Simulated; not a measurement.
# TePt: energy over volume and cell shape

How does the energy of TePt (R-3m, No. 166; 4 atoms in the cell) change over two coordinates at once? A grid of runs gives the map.

The COD entry's cell or inner coordinates are ideal or old and differ from later refinements, so a difference from it is no clean test against experiment.

Method: DFT PBEsol, scalar-relativistic, plane waves, PAW.

1 further run of the same task is left out (set aside as unsound or not needed).

### Step 1. Starting point

It takes space group R-3m (No. 166, trigonal). The conventional cell has a = 3.964 Å, b = 3.964 Å, c = 19.834 Å, α = 90.00°, β = 90.00°, γ = 120.00°. Te (site symmetry 3m) has 3 Pt at 2.60 Å as nearest neighbours. Pt (site symmetry 3m) has 3 Te at 2.60 Å and 3 Pt at 2.71 Å as nearest neighbours.

As a file:

```cif
data_structure
_symmetry_space_group_name_H-M 'R-3m:H'
_symmetry_Int_Tables_number 166
_cell_length_a 3.9636
_cell_length_b 3.9636
_cell_length_c 19.8344
_cell_angle_alpha 90.000
_cell_angle_beta 90.000
_cell_angle_gamma 120.000
_cell_volume 269.86
loop_
_atom_site_label
_atom_site_type_symbol
_atom_site_symmetry_multiplicity
_atom_site_Wyckoff_symbol
_atom_site_fract_x
_atom_site_fract_y
_atom_site_fract_z
_atom_site_occupancy
Te1 Te 6 c 0.66667 0.33333 0.93181 1
Pt1 Pt 6 c 0.00000 0.00000 0.86982 1
```

It is the result of an earlier relaxation at this level (volume 22.49 Å³/atom; gap on the mesh: none (metal)).

### Step 2. Reference cell

Input file input.yaml:

```yaml
crystal:
  lattice:
    - [1.9818228244, 1.1442059412, 6.6114628326]
    - [-1.9818228244, 1.1442059412, 6.6114628326]
    - [0.0, -2.2884118823, 6.6114628326]
  atoms:
    - { symbol: Te, position: [0.5984717212, 0.5984717212, 0.5984717212] }
    - { symbol: Te, position: [0.4015282788, 0.4015282788, 0.4015282788] }
    - { symbol: Pt, position: [0.869823868, 0.869823868, 0.869823868] }
    - { symbol: Pt, position: [0.130176132, 0.130176132, 0.130176132] }
basis:
  ecutwfc: 420
kpoints:
  mp_grid: { grid: [15, 15, 15] }
hamiltonian:
  xc: pbesol
  pseudopotentials: { kind: paw, paw: { folder: soft_1 } }
scf:
  occupations: { method: gaussian, width: 0.15 }
output:
  forces: true
  stress: true
  eigenvalues: true
```

Started as:

```console
> dft run input.yaml --threads 2 --pin off --max-ram 4096MiB --backend cpu --events-out ev --progress --plain --runs-dir out
```

Log, shortened:

```text
Warning: <dir> the record states the generating functional pbe (its physics header spells it `PBE`), which answers neither for hamiltonian.xc's functional nor for the pbesol family's — results may be inconsistent (PPs are generated against a specific XC)
[...]
Warning: RAYON_NUM_THREADS=2 ignored (pool sized by the plan → 2); use --threads N
[...]
Pseudopotentials: kind: paw
Pseudopotential: Te, paw, valence charge 16, recommended cutoff 420 eV (normal), <dir>
Pseudopotential: Pt, paw, valence charge 18, recommended cutoff 420 eV (normal), <dir>
Functional definition: PBEsol
[...]
Crystal: 4 atoms, lattice volume = 89.953 Å³
Basis set: ecut = 420 eV, 1763 PW (Γ), FFT grids on a1−a3, a2−a3, a3, exchange–correlation on 54×54×96 points (8 copies of the dense FFT grid, shifted against one another)
Bands: 41, of which v1, the nominal top of the filled ones, is band 34 counted from 1 (33 counted from 0)
Symmetry: 12 space group operations
Space group: R-3m (ITA 166), of the structure as read, at distance tolerance 4.5e-5 Å
k-points: 344 of 3375
[...]
SCF iter   1: F=—  HF=-38576.796311 eV  |F-HF|=—  |Δ(HF+E_count)|=         —  Δρ=7.93e-2  dr2=7.71e0  ethr=3.10e-3  ⟨swp⟩=8.0  Hψ=60242  notcnv=0  defer=3
[...]
SCF iter   9: F=-38575.335297 eV  HF=-38575.335297 eV  |F-HF|=1.56e-9  |Δ(HF+E_count)|=   6.58e-8  Δρ=3.27e-6  dr2=1.12e-8  ethr=1.47e-10  ⟨swp⟩=11.4  Hψ=63135  notcnv=0
[...]
SCF converged after 9 iterations
Free energy (F): -38575.335297 eV
[...]
E sigma→0 (E₀):  -38575.324463 eV
Entropy (-TS):   -0.021669 eV (-5.417 meV/atom)
Fermi energy:    14.549176 eV
[...]
--- Forces (eV/Å), atoms counted from 1 ---
  atom   1  Te     0.00000000    -0.00000000    -0.00210364
  atom   2  Te     0.00000000     0.00000000     0.00210364
  atom   3  Pt     0.00000000     0.00000000     0.01546212
  atom   4  Pt     0.00000000    -0.00000000    -0.01546212
[...]
--- Stress (GPa, compression-positive) ---
       -0.017707       0.000000       0.000000
        0.000000      -0.017707       0.000000
       -0.000000       0.000000       0.090793
  P = ⅓ Tr σ = 0.0185 GPa (0.185 kbar)
--- Band table (eV; the first three rows and the last of 344) ---
[...]
```

Wall time 64 s (2 threads of Arm Neoverse N1, shared host); peak memory 0.97 GiB.

### Step 3. The grid

The energy is mapped over volume and the cell's shape.

The axes are (1) volume per atom: 5 values from 20.69 to 24.29 Å³; (2) c/a of the conventional cell: 5 values from 4.436 to 5.645.

Nothing else is relaxed (fractional coordinates fixed). Energies count from the relaxed crystal. Points are written as (first, second).

Below, 8 of the grid's runs; all are launched alike.

### Step 4. Point (24.29 Å³, 4.436)

Edit input.yaml of step 2 so:

```diff
@@ -2,5 +2,5 @@
   lattice:
-    - [1.9818228244, 1.1442059412, 6.6114628326]
-    - [-1.9818228244, 1.1442059412, 6.6114628326]
-    - [0.0, -2.2884118823, 6.6114628326]
+    - [2.1167068169, 1.2220812505, 6.2592431713]
+    - [-2.1167068169, 1.2220812505, 6.2592431713]
+    - [0.0, -2.444162501, 6.2592431714]
   atoms:
```

Started as:

```console
> dft run input.yaml --threads 2 --pin off --max-ram 4096MiB --backend cpu --events-out ev --progress --plain --runs-dir out
```

Log, shortened:

```text
Warning: <dir> the record states the generating functional pbe (its physics header spells it `PBE`), which answers neither for hamiltonian.xc's functional nor for the pbesol family's — results may be inconsistent (PPs are generated against a specific XC)
[...]
Warning: RAYON_NUM_THREADS=2 ignored (pool sized by the plan → 2); use --threads N
[...]
[... 4 set-up lines as earlier in the session ...]
[...]
Crystal: 4 atoms, lattice volume = 97.148 Å³
Basis set: ecut = 420 eV, 1887 PW (Γ), FFT grids on a1−a3, a2−a3, a3, exchange–correlation on 60×60×90 points (8 copies of the dense FFT grid, shifted against one another)
Bands: 41, of which v1, the nominal top of the filled ones, is band 34 counted from 1 (33 counted from 0)
[... 1 set-up line as earlier in the session ...]
Space group: R-3m (ITA 166), of the structure as read, at distance tolerance 4.6e-5 Å
k-points: 344 of 3375
[...]
SCF iter   1: F=—  HF=-38576.273135 eV  |F-HF|=—  |Δ(HF+E_count)|=         —  Δρ=7.71e-2  dr2=7.95e0  ethr=3.10e-3  ⟨swp⟩=8.0  Hψ=59800  notcnv=0
[...]
SCF iter   9: F=-38574.838611 eV  HF=-38574.838611 eV  |F-HF|=2.23e-8  |Δ(HF+E_count)|=   8.32e-9  Δρ=4.74e-6  dr2=4.92e-8  ethr=1.47e-10  ⟨swp⟩=11.8  Hψ=63327  notcnv=0
[...]
SCF converged after 9 iterations
Free energy (F): -38574.838611 eV
[...]
E sigma→0 (E₀):  -38574.826396 eV
Entropy (-TS):   -0.024430 eV (-6.108 meV/atom)
Fermi energy:    12.949226 eV
[...]
--- Forces (eV/Å), atoms counted from 1 ---
  atom   1  Te     0.00000000    -0.00000000    -0.66938544
  atom   2  Te     0.00000000     0.00000000     0.66938544
  atom   3  Pt     0.00000000    -0.00000000    -0.07469839
  atom   4  Pt     0.00000000     0.00000000     0.07469839
[...]
--- Stress (GPa, compression-positive) ---
      -13.718666       0.000000      -0.000000
        0.000000     -13.718666       0.000000
        0.000000       0.000000      -4.053188
  P = ⅓ Tr σ = -10.4968 GPa (-104.968 kbar)
--- Band table (eV; the first three rows and the last of 344) ---
[...]
```

It took 74 s on 2 threads of Arm Neoverse N1, shared host; peak memory 1 GiB.

That is 124 meV/atom from the zero.

### Step 5. Point (20.69 Å³, 5.004)

Edit input.yaml of step 4 so:

```diff
@@ -2,5 +2,5 @@
   lattice:
-    - [2.1167068169, 1.2220812505, 6.2592431713]
-    - [-2.1167068169, 1.2220812505, 6.2592431713]
-    - [0.0, -2.444162501, 6.2592431714]
+    - [1.9274896038, 1.1128366416, 6.4302044153]
+    - [-1.9274896038, 1.1128366416, 6.4302044153]
+    - [0.0, -2.2256732832, 6.4302044153]
   atoms:
```

Started as:

```console
> dft run input.yaml --threads 2 --pin off --max-ram 4096MiB --backend cpu --events-out ev --progress --plain --runs-dir out
```

Log, shortened:

```text
Warning: <dir> the record states the generating functional pbe (its physics header spells it `PBE`), which answers neither for hamiltonian.xc's functional nor for the pbesol family's — results may be inconsistent (PPs are generated against a specific XC)
[...]
Warning: RAYON_NUM_THREADS=2 ignored (pool sized by the plan → 2); use --threads N
[...]
[... 4 set-up lines as earlier in the session ...]
[...]
Crystal: 4 atoms, lattice volume = 82.756 Å³
Basis set: ecut = 420 eV, 1653 PW (Γ), FFT grids on a1−a3, a2−a3, a3, exchange–correlation on 54×54×96 points (8 copies of the dense FFT grid, shifted against one another)
Bands: 41, of which v1, the nominal top of the filled ones, is band 34 counted from 1 (33 counted from 0)
[... 1 set-up line as earlier in the session ...]
Space group: R-3m (ITA 166), of the structure as read, at distance tolerance 4.4e-5 Å
k-points: 344 of 3375
[...]
SCF iter   1: F=—  HF=-38576.448895 eV  |F-HF|=—  |Δ(HF+E_count)|=         —  Δρ=8.08e-2  dr2=7.14e0  ethr=3.10e-3  ⟨swp⟩=8.0  Hψ=60518  notcnv=0  defer=3
[...]
SCF iter   9: F=-38575.051242 eV  HF=-38575.051242 eV  |F-HF|=1.24e-9  |Δ(HF+E_count)|=   4.24e-8  Δρ=3.19e-6  dr2=7.75e-9  ethr=1.47e-10  ⟨swp⟩=11.3  Hψ=63637  notcnv=0
[...]
SCF converged after 9 iterations
Free energy (F): -38575.051242 eV
[...]
E sigma→0 (E₀):  -38575.041558 eV
Entropy (-TS):   -0.019368 eV (-4.842 meV/atom)
Fermi energy:    16.387431 eV
[...]
--- Forces (eV/Å), atoms counted from 1 ---
  atom   1  Te     0.00000000     0.00000000     1.14457141
  atom   2  Te    -0.00000000    -0.00000000    -1.14457141
  atom   3  Pt     0.00000000    -0.00000000     0.04862195
  atom   4  Pt     0.00000000     0.00000000    -0.04862195
[...]
--- Stress (GPa, compression-positive) ---
       14.986928      -0.000000       0.000000
       -0.000000      14.986928       0.000000
        0.000000       0.000000      11.238803
  P = ⅓ Tr σ = 13.7376 GPa (137.376 kbar)
--- Band table (eV; the first three rows and the last of 344) ---
[...]
```

Run time: 59 s. Hardware: 2 threads of Arm Neoverse N1, shared host; peak memory 0.93 GiB.

Energy on the map's scale: 71 meV/atom.

### Step 6. The run at (22.49 Å³, 4.436)

Edit input.yaml of step 5 so:

```diff
@@ -2,5 +2,5 @@
   lattice:
-    - [1.9274896038, 1.1128366416, 6.4302044153]
-    - [-1.9274896038, 1.1128366416, 6.4302044153]
-    - [0.0, -2.2256732832, 6.4302044153]
+    - [2.0631083284, 1.1911361488, 6.1007488677]
+    - [-2.0631083284, 1.1911361488, 6.1007488677]
+    - [0.0, -2.3822722975, 6.1007488677]
   atoms:
@@ -23 +23,5 @@
   eigenvalues: true
+  write_density: true
+  write_potential: true
+  elf: true
+  volumetric_format: npy
```

Started as:

```console
> dft run input.yaml --threads 2 --pin off --max-ram 4096MiB --backend cpu --events-out ev --progress --plain --runs-dir out
```

Log:

```text
Warning: <dir> the record states the generating functional pbe (its physics header spells it `PBE`), which answers neither for hamiltonian.xc's functional nor for the pbesol family's — results may be inconsistent (PPs are generated against a specific XC)
Warning: <dir> the record states the generating functional pbe (its physics header spells it `PBE`), which answers neither for hamiltonian.xc's functional nor for the pbesol family's — results may be inconsistent (PPs are generated against a specific XC)
Warning: RAYON_NUM_THREADS=2 ignored (pool sized by the plan → 2); use --threads N
basis.fft_grid_basis auto: the FFT boxes are laid along the combinations [[1, -1, 0], [0, 1, 0], [0, -1, 1]] of the cell's own vectors, 4.126, 6.549 and 4.126 Å long. The dense box has 30×45×30 points. Along the cell's own vectors, as sized, it would have 45×45×45, 2.25 times as many. Of the 12 symmetry operations that the crystal satisfies within crystal.symmetry.tolerance (time reversal apart; of a slab, those that keep its plane) the dense box along the cell's own vectors carries 12, and the one as laid loses 8 of those. basis.fft_grid_basis: typed keeps the cell's own vectors: state it where this run's energies or levels are differenced outside the engine with another run's, or held beside a run that keeps those vectors. Those combinations have planes normal to reciprocal vector 3, as the cell's own vectors have. Each planar average written beside output.write_density, output.write_potential has a row for each plane of the box: 30. The volumetric files lie along those combinations, not along the cell's own vectors: a cube or XSF file states them, and fields.json those of NumPy files.
Engine: dft, aarch64-unknown-linux-gnu
[... 4 set-up lines as earlier in the session ...]
  exchange = pbesol_x
  correlation = pbesol_c
Crystal: 4 atoms, lattice volume = 89.953 Å³
Basis set: ecut = 420 eV, 1743 PW (Γ), FFT grids on a1−a2, a2, −a2+a3, exchange–correlation on 60×90×60 points (8 copies of the dense FFT grid, shifted against one another)
Bands: 41, of which v1, the nominal top of the filled ones, is band 34 counted from 1 (33 counted from 0)
[... 2 set-up lines as earlier in the session ...]
k-points: 344 of 3375
Non-local potential: Te, projectors of the file, l = 0: 2, l = 1: 2, l = 2: 2, l = 3: 1
Non-local potential: Pt, projectors of the file, l = 0: 3, l = 1: 2, l = 2: 2, l = 3: 1
PAW form: soft (Blöchl's): semilocal exchange-correlation on the pseudo side does not see the compensation charge
PAW frozen core: Te, regenerated for the run's functional, and the local potential with it (the file was generated under x = pbe(κ = 0.804, μ = 0.2195149727645171), c = pbe(β = 0.06672455060314922))
PAW frozen core: Pt, regenerated for the run's functional, and the local potential with it (the file was generated under x = pbe(κ = 0.804, μ = 0.2195149727645171), c = pbe(β = 0.06672455060314922))
PAW one-centre angular grid: Te, 590 points (default); XC on 64 Gauss nodes
PAW one-centre angular grid: Pt, 590 points (default); XC on 64 Gauss nodes
Initial density: superposition of atomic densities (chi_scale 0.1, normalization cell, long waves kept (reshape's long-wave potential 0.03 eV rms))
Initial wavefunctions: pseudopotential atomic-orbital guess
Functional: x = pbesol(κ = 0.804, μ = 0.12345679012345678), c = pbesol(β = 0.046)
SCF iter   1: F=—  HF=-38576.560464 eV  |F-HF|=—  |Δ(HF+E_count)|=         —  Δρ=7.89e-2  dr2=7.48e0  ethr=3.10e-3  ⟨swp⟩=8.0  Hψ=60114  notcnv=0  defer=5
preconditioner: auto → Kerker (q_TF=auto, 2.604 Å⁻¹)  [metal: Δε(μ)=0.006 eV  Ē_g=8.391 eV  σ=0.150 eV  W_gap=0.02  n_scr=28 (ndim 8)  ℏωp=22.1 eV  f_vac=0.005  D(μ)=2.35/eV (n_scr^D=16)]
SCF iter   2: F=—  HF=-38575.449836 eV  |F-HF|=—  |Δ(HF+E_count)|=    1.11e0  Δρ=3.76e-2  dr2=1.75e0  ethr=3.10e-3  ⟨swp⟩=2.0  Hψ=21710  notcnv=0  defer=676
SCF iter   3: F=—  HF=-38575.155826 eV  |F-HF|=—  |Δ(HF+E_count)|=   2.94e-1  Δρ=5.17e-3  dr2=2.31e-2  ethr=2.57e-3  ⟨swp⟩=2.0  Hψ=19094  notcnv=0  defer=680
SCF iter   4: F=—  HF=-38575.155801 eV  |F-HF|=—  |Δ(HF+E_count)|=   2.54e-5  Δρ=6.91e-4  dr2=9.17e-4  ethr=3.39e-5  ⟨swp⟩=2.8  Hψ=28291  notcnv=0  defer=664
SCF iter   5: F=—  HF=-38575.155782 eV  |F-HF|=—  |Δ(HF+E_count)|=   1.87e-5  Δρ=2.64e-4  dr2=1.73e-4  ethr=1.35e-6  ⟨swp⟩=2.8  Hψ=22903  notcnv=0  defer=664
SCF iter   6: F=—  HF=-38575.155767 eV  |F-HF|=—  |Δ(HF+E_count)|=   1.50e-5  Δρ=1.13e-4  dr2=3.41e-5  ethr=2.54e-7  ⟨swp⟩=2.7  Hψ=22396  notcnv=0  defer=664
SCF iter   7: F=—  HF=-38575.155768 eV  |F-HF|=—  |Δ(HF+E_count)|=   1.05e-6  Δρ=4.40e-5  dr2=1.88e-6  ethr=5.02e-8  ⟨swp⟩=2.0  Hψ=18960  notcnv=0  defer=664
SCF iter   8: F=—  HF=-38575.155769 eV  |F-HF|=—  |Δ(HF+E_count)|=   4.05e-7  Δρ=1.05e-5  dr2=1.30e-7  ethr=2.76e-9  ⟨swp⟩=2.1  Hψ=18832  notcnv=0  defer=664
SCF iter   9: F=-38575.155769 eV  HF=-38575.155769 eV  |F-HF|=3.89e-9  |Δ(HF+E_count)|=   1.62e-8  Δρ=3.45e-6  dr2=1.54e-8  ethr=1.47e-10  ⟨swp⟩=15.3  Hψ=100522  notcnv=0
SCF 1 converged in 9 iterations: F = -38575.155769 eV  dr2 = 1.54e-8
SCF converged after 9 iterations
Free energy (F): -38575.155769 eV
Harris-Foulkes:  -38575.155769 eV  (|F-HF|=3.89e-9)
Internal energy: -38575.133580 eV  (E = F + TS)
E sigma→0 (E₀):  -38575.144675 eV
Entropy (-TS):   -0.022188 eV (-5.547 meV/atom)
Fermi energy:    14.508241 eV
--- Per-component energies (eV) ---
  E_band       = -923.120168
  E_kinetic    = 1540.924839
  E_local      = -7324.098662  (includes V_loc(G=0)·N_el)
  E_nonlocal   = 549.019979
  E_hartree    = 3244.400989
  E_xc         = -706.332301
  E_vxc        = -747.263483  (∫ρ·V_xc dr)
  E_paw        = -27877.790051  (= ΣΔE_a)
  E_vpaw       = -1430.509585  (= ΣTr[D̂ρ^β])
  E_aug_tail   = 0.002425  (compensation charges beyond the density's cutoff)
  E_ewald      = -8002.584483
  E_core_change = 1.323685  (= ΣΔE_core)
  E_smearing   = -0.022188  (= −TS)
  E_closure    = 0.000000  (closes the sum)
  Σ components = -38575.155769   (vs F -38575.155769, Δ=0.00e0)
--- Forces (eV/Å), atoms counted from 1 ---
  atom   1  Te    -0.00000000    -0.00000000    -0.02706729
  atom   2  Te     0.00000000     0.00000000     0.02706729
  atom   3  Pt    -0.00000000    -0.00000000    -0.02581675
  atom   4  Pt     0.00000000     0.00000000     0.02581675
  max |Σ_I F_I| component: 3.47e-18 eV/Å
--- Stress (GPa, compression-positive) ---
       -5.673170      -0.000000      -0.000000
       -0.000000      -5.673170       0.000000
       -0.000000       0.000000       2.385713
  P = ⅓ Tr σ = -2.9869 GPa (-29.869 kbar)
--- Band table (eV; the first three rows and the last of 344) ---
  k-point 0: bands = ["-83.8926", "-83.8720", "-38.1520", "-38.1520", "-38.0117", "-38.0117", "-37.8955", "-37.8219", "-22.7550", "-22.7550", "-22.7440", "-22.7440", "-22.7381", "-22.7344", "-22.7344", "-22.7343", "-22.7332", "-22.7332", "1.1299", "3.2565", "7.8225", "9.1326", "9.1326", "9.6044", "9.6044", "10.7557", "11.5050", "11.5050", "12.7922", "12.7922", "12.8550", "14.7232", "14.7232", "15.5979", "15.6817", "17.2260", "17.2260", "19.2329", "20.1391", "20.1391", "21.1366"]
  k-point 1: bands = ["-83.8924", "-83.8722", "-38.1526", "-38.1516", "-38.0146", "-38.0111", "-37.8931", "-37.8220", "-22.7549", "-22.7549", "-22.7442", "-22.7439", "-22.7382", "-22.7346", "-22.7344", "-22.7341", "-22.7331", "-22.7330", "1.1725", "3.2604", "7.8658", "9.1344", "9.1653", "9.5381", "9.6665", "10.7554", "11.3905", "11.4426", "12.7797", "12.7864", "12.8873", "14.3188", "14.7163", "15.6980", "16.0784", "16.8624", "17.0643", "19.3249", "19.9695", "20.3043", "20.9100"]
  k-point 2: bands = ["-83.8918", "-83.8728", "-38.1545", "-38.1503", "-38.0222", "-38.0093", "-37.8867", "-37.8223", "-22.7549", "-22.7548", "-22.7446", "-22.7437", "-22.7383", "-22.7352", "-22.7345", "-22.7337", "-22.7328", "-22.7326", "1.2969", "3.2734", "7.9780", "9.1525", "9.1664", "9.4405", "9.8380", "10.6898", "11.2667", "11.2805", "12.7229", "12.7467", "12.9129", "13.7311", "14.6968", "15.4930", "16.3167", "16.6699", "16.7278", "19.5561", "19.7231", "20.5628", "20.7174"]
  k-point 343: bands = ["-83.8924", "-83.8722", "-38.1526", "-38.1516", "-38.0145", "-38.0111", "-37.8931", "-37.8220", "-22.7558", "-22.7558", "-22.7440", "-22.7438", "-22.7418", "-22.7344", "-22.7343", "-22.7326", "-22.7324", "-22.7304", "1.9086", "2.0648", "9.1290", "9.1632", "9.3917", "9.5682", "9.6942", "10.1334", "11.5299", "11.6441", "12.7365", "12.7802", "12.9205", "13.5120", "14.9427", "15.1341", "16.0706", "16.3847", "17.3747", "18.9421", "19.4456", "20.3336", "20.4961"]
```

Run time: 87 s. Hardware: 2 threads of Arm Neoverse N1, shared host; peak memory 0.96 GiB.

Axes a, b and c in the maps are those of this run's conventional cell (a, b, c = 4.126, 4.126, 18.302 Å).

Density in a lattice plane of the grid's cell (edges 4.13 and 18.30 Å, at 0.000 of the third edge), which holds Te and Pt.

Ten even steps from '0' (0.03 e/Å³) to '9' (17.73 e/Å³):
```
000000
300000
510001
000000
000000
000000
000000
910001
000000
000000
000000
910001
000000
000000
000000
000000
510001
300000
000000
000000
```
Columns run along the first of these edges and rows up along the second, over one cell in 6 and 20 even steps from the bottom left corner. Atoms in the plane (fractional): Te at (0.00, 0.60), Te at (0.00, 0.40), Pt at (0.00, 0.87), Pt at (0.00, 0.13).

ELF in the same plane.

Values, 12 rows by 6 columns:
```
0.51 0.33 0.44 0.45 0.44 0.33
0.58 0.36 0.25 0.22 0.25 0.36
0.03 0.12 0.45 0.55 0.45 0.12
0.69 0.54 0.16 0.19 0.16 0.54
0.04 0.33 0.44 0.27 0.44 0.33
0.09 0.13 0.25 0.34 0.25 0.13
0.04 0.33 0.44 0.27 0.44 0.33
0.69 0.54 0.16 0.19 0.16 0.54
0.03 0.12 0.45 0.55 0.45 0.12
0.58 0.36 0.25 0.22 0.25 0.36
0.51 0.33 0.44 0.45 0.44 0.33
0.02 0.04 0.14 0.25 0.14 0.04
```
Columns run along the first of these edges and rows up along the second, over one cell in 6 and 12 even steps from the bottom left corner. Atoms in the plane (fractional): Te at (0.00, 0.60), Te at (0.00, 0.40), Pt at (0.00, 0.87), Pt at (0.00, 0.13).

Both are smooth fields of the valence electrons: close to the nuclei they are not physical.

Maxima of ELF outside the ion cores: 0.71 beside Te, off the lines to its neighbours, 1.3 Å from Te; 0.56 on the Te–Pt line, 1.1 Å from Te.

Energy on the map's scale: 45 meV/atom.

### Step 7. Point (24.29 Å³, 5.004)

Edit input.yaml of step 6 so:

```diff
@@ -2,5 +2,5 @@
   lattice:
-    - [2.0631083284, 1.1911361488, 6.1007488677]
-    - [-2.0631083284, 1.1911361488, 6.1007488677]
-    - [0.0, -2.3822722975, 6.1007488677]
+    - [2.0333095575, 1.1739318204, 6.7832252212]
+    - [-2.0333095575, 1.1739318204, 6.7832252212]
+    - [0.0, -2.3478636407, 6.7832252212]
   atoms:
@@ -23,5 +23 @@
   eigenvalues: true
-  write_density: true
-  write_potential: true
-  elf: true
-  volumetric_format: npy
```

Started as:

```console
> dft run input.yaml --threads 2 --pin off --max-ram 4096MiB --backend cpu --events-out ev --progress --plain --runs-dir out
```

Log, shortened:

```text
[...]
SCF converged after 8 iterations
Free energy (F): -38575.132142 eV
[...]
E sigma→0 (E₀):  -38575.120111 eV
Entropy (-TS):   -0.024062 eV (-6.015 meV/atom)
Fermi energy:    12.985580 eV
[...]
--- Forces (eV/Å), atoms counted from 1 ---
  atom   1  Te    -0.00000000    -0.00000000    -0.79319840
  atom   2  Te     0.00000000     0.00000000     0.79319840
  atom   3  Pt    -0.00000000     0.00000000     0.02024976
  atom   4  Pt     0.00000000    -0.00000000    -0.02024976
[...]
--- Stress (GPa, compression-positive) ---
       -9.203663      -0.000000       0.000000
       -0.000000      -9.203663       0.000000
        0.000000       0.000000      -6.719165
  P = ⅓ Tr σ = -8.3755 GPa (-83.755 kbar)
--- Band table (eV; the first three rows and the last of 344) ---
[...]
```

Run time: 65 s. Hardware: 2 threads of Arm Neoverse N1, shared host; peak memory 1 GiB.

That is 51 meV/atom from the zero.

(Continued in part 2 of 2.)
